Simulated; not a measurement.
# Rb3TaTe3: one candidate of a structure search

Where does this trial cell of Rb3TaTe3 go when cell and atoms are let free?

Program: an electronic-structure code. Level of theory: DFT PBE, scalar-relativistic, plane waves, PAW. These are calculated values, not measurements.

### 1 The structure to begin with

Symmetry: Pm-3m, No. 221, cubic system. The conventional cell has a = 6.448 Å, b = 6.448 Å, c = 6.448 Å, α = 90.00°, β = 90.00°, γ = 90.00°. Around Rb (site symmetry 4/mmm) lie 2 Ta at 3.22 Å and 4 Te at 3.22 Å. Around Ta (site symmetry m-3m) lie 6 Rb at 3.22 Å. Te (site symmetry 4/mmm) has 4 Rb at 3.22 Å as nearest neighbours.

As a file:

```cif
data_structure
_symmetry_space_group_name_H-M 'P 1'
_symmetry_Int_Tables_number 1
_cell_length_a 6.4482
_cell_length_b 6.4482
_cell_length_c 6.4482
_cell_angle_alpha 90.000
_cell_angle_beta 90.000
_cell_angle_gamma 90.000
_cell_volume 268.11
loop_
_atom_site_label
_atom_site_type_symbol
_atom_site_fract_x
_atom_site_fract_y
_atom_site_fract_z
_atom_site_occupancy
Rb1 Rb 0.00000 0.50000 0.50000 1
Rb2 Rb 0.50000 0.00000 0.50000 1
Rb3 Rb 0.50000 0.50000 0.00000 1
Ta1 Ta 0.50000 0.50000 0.50000 1
Te1 Te 0.00000 0.00000 0.50000 1
Te2 Te 0.50000 0.00000 0.00000 1
Te3 Te 0.00000 0.50000 0.00000 1
```

The cell is invented: species swapped into a database cell of La3GaBr3 (Pm-3m, No. 221), with Rb on the La sites, Ta on the Ga sites and Te on the Br sites. The dimensions are guesses.

### 2 A first look at the guess

Input file input.yaml:

```yaml
crystal:
  lattice:
    - [6.44821744, 0.0, 0.0]
    - [0.0, 6.44821744, 0.0]
    - [0.0, 0.0, 6.44821744]
  atoms:
    - { symbol: Rb, position: [0.0, 0.5, 0.5] }
    - { symbol: Rb, position: [0.5, 0.0, 0.5] }
    - { symbol: Rb, position: [0.5, 0.5, 0.0] }
    - { symbol: Ta, position: [0.5, 0.5, 0.5] }
    - { symbol: Te, position: [0.0, 0.0, 0.5] }
    - { symbol: Te, position: [0.5, 0.0, 0.0] }
    - { symbol: Te, position: [0.0, 0.5, 0.0] }
basis:
  ecutwfc: 420
kpoints:
  mp_grid: { grid: [4, 4, 4] }
hamiltonian:
  xc: pbe
scf:
  occupations: { method: gaussian, width: 0.1 }
  lower_state_search: "off"
output:
  forces: true
  stress: true
  eigenvalues: true
```

Started as:

```console
dft run input.yaml --threads 1 --pin off --max-ram 2048MiB --backend cpu --events-out ev --progress --plain --runs-dir out
```

Output (excerpt; [...] marks lines left out):

```text
Warning: RAYON_NUM_THREADS=1 ignored (pool sized by the plan → 1); use --threads N
[...]
Pseudopotentials: kind: paw
Pseudopotential: Rb, paw, valence charge 9, recommended cutoff 420 eV (normal), Rb.paw
Pseudopotential: Ta, paw, valence charge 13, recommended cutoff 420 eV (normal), Ta.paw
Pseudopotential: Te, paw, valence charge 16, recommended cutoff 420 eV (normal), Te.paw
Functional definition: PBE
[...]
Crystal: 7 atoms, lattice volume = 268.114 Å³
Basis set: ecut = 420 eV, 5257 PW (Γ), exchange–correlation on 90×90×90 points (8 copies of the dense FFT grid, shifted against one another)
Bands: 53, of which v1, the nominal top of the filled ones, is band 44 counted from 1 (43 counted from 0)
[...]
Free energy (F): -40665.031134 eV
[...]
E sigma→0 (E₀):  -40664.977799 eV
Entropy (-TS):   -0.106670 eV (-15.239 meV/atom)
Fermi energy:    5.703739 eV
[...]
--- Forces (eV/Å), atoms counted from 1 ---
  atom   1  Rb     0.00000000     0.00000000    -0.00000000
  atom   2  Rb    -0.00000000    -0.00000000     0.00000000
  atom   3  Rb    -0.00000000    -0.00000000     0.00000000
  atom   4  Ta     0.00000000    -0.00000000     0.00000000
  atom   5  Te     0.00000000     0.00000000    -0.00000000
  atom   6  Te    -0.00000000    -0.00000000     0.00000000
  atom   7  Te     0.00000000    -0.00000000     0.00000000
[...]
--- Stress (GPa, compression-positive) ---
        5.597488      -0.000000       0.000000
        0.000000       5.597488       0.000000
        0.000000      -0.000000       5.597488
  P = ⅓ Tr σ = 5.5975 GPa (55.975 kbar)
--- Band table (eV; the first three rows and the last of 10) ---
[...]
```

Run time: 13 s. Hardware: 1 thread of Arm Neoverse V1, shared host; peak memory 0.52 GiB.

The probe gives pressure 5.6 GPa, largest force 0.00 eV/Å, gap on this mesh none (metal). A guess like this is first relaxed loosely on the coarse mesh.

[end of part 1 of 4]
